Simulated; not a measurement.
What does this script print? It uses the program's Python interface.

`convert_ni6snsb.py`
```python
'''Write the input file for Ni6SnSb without running it.'''

from dataclasses import dataclass
import logging
import sys

import dft as az

logging.basicConfig(stream=sys.stdout, format='%(name)s: %(message)s')
log = logging.getLogger('calc')
log.setLevel(logging.INFO)


@dataclass(frozen=True)
class Options:
    scf_tol: float = 1e-07
    extra_bands: int = 8
    kmesh: tuple[int, ...] = (6, 5, 5)
    functional: str = 'pbesol'
    vdw: str = 'd3bjatm'


opts = Options()


def main() -> None:
    ni6snsb = (
        az.Lattice.of((4.236755, 0.0, 0.0), (0.0, 5.274429, 0.0), (0.0, 0.0, 4.480661))
        .atom('Ni', (0.5, 0.747283, 0.82944))
        .atom('Ni', (0.5, 0.252717, 0.82944))
        .atom('Ni', (0.0, 0.747861, 0.172104))
        .atom('Ni', (0.0, 0.252139, 0.172104))
        .atom('Ni', (0.0, 0.5, 0.688824))
        .atom('Ni', (0.5, 0.0, 0.306512))
        .atom('Sn', (0.0, 0.0, 0.676092))
        .atom('Sb', (0.5, 0.5, 0.325485))
        .moments(Ni=2.0)
    )

    base = (
        ni6snsb.calculation()
        .scf(tolerance=opts.scf_tol, extra_bands=opts.extra_bands)
        .kpoints(mesh=opts.kmesh)
        .occupations(az.OccupationsMethod.FERMI_DIRAC, width=150 * az.meV)
        .mixing('msr1')
        .functional(opts.functional, dispersion=opts.vdw)
        .spin('collinear')
        .optics(broadening_width=0.1)
    )
    print(base.to_yaml())


if __name__ == '__main__':
    main()
```

```console
$ python convert_ni6snsb.py
crystal:
  lattice:
    - [4.236755, 0.0, 0.0]
    - [0.0, 5.274429, 0.0]
    - [0.0, 0.0, 4.480661]
  atoms:
    - { symbol: Ni, position: [0.5, 0.747283, 0.82944] }
    - { symbol: Ni, position: [0.5, 0.252717, 0.82944] }
    - { symbol: Ni, position: [0.0, 0.747861, 0.172104] }
    - { symbol: Ni, position: [0.0, 0.252139, 0.172104] }
    - { symbol: Ni, position: [0.0, 0.5, 0.688824] }
    - { symbol: Ni, position: [0.5, 0.0, 0.306512] }
    - { symbol: Sn, position: [0.0, 0.0, 0.676092] }
    - { symbol: Sb, position: [0.5, 0.5, 0.325485] }
kpoints:
  mp_grid:
    grid: [6, 5, 5]
hamiltonian:
  xc: pbesol
  dispersion: d3bjatm
magnetization:
  spin_polarized: true
  per_species:
    Ni: 2.0
scf:
  n_extra_bands: 8
  convergence:
    dr2_threshold: 1.0e-07
  mixing:
    algorithm: msr1
  occupations:
    method: fermi_dirac
    width: 0.15
output:
  optics:
    sigma: 0.1
```

The input is only written out: it wasn't run, and its settings aren't tested. The structure comes from a database and needn't be a stable phase.

Cost: the run behind this (8 atoms in its input) took 0.5 s on one thread of Arm Neoverse V1. The host was shared, so the time is rough. The program was a development build.
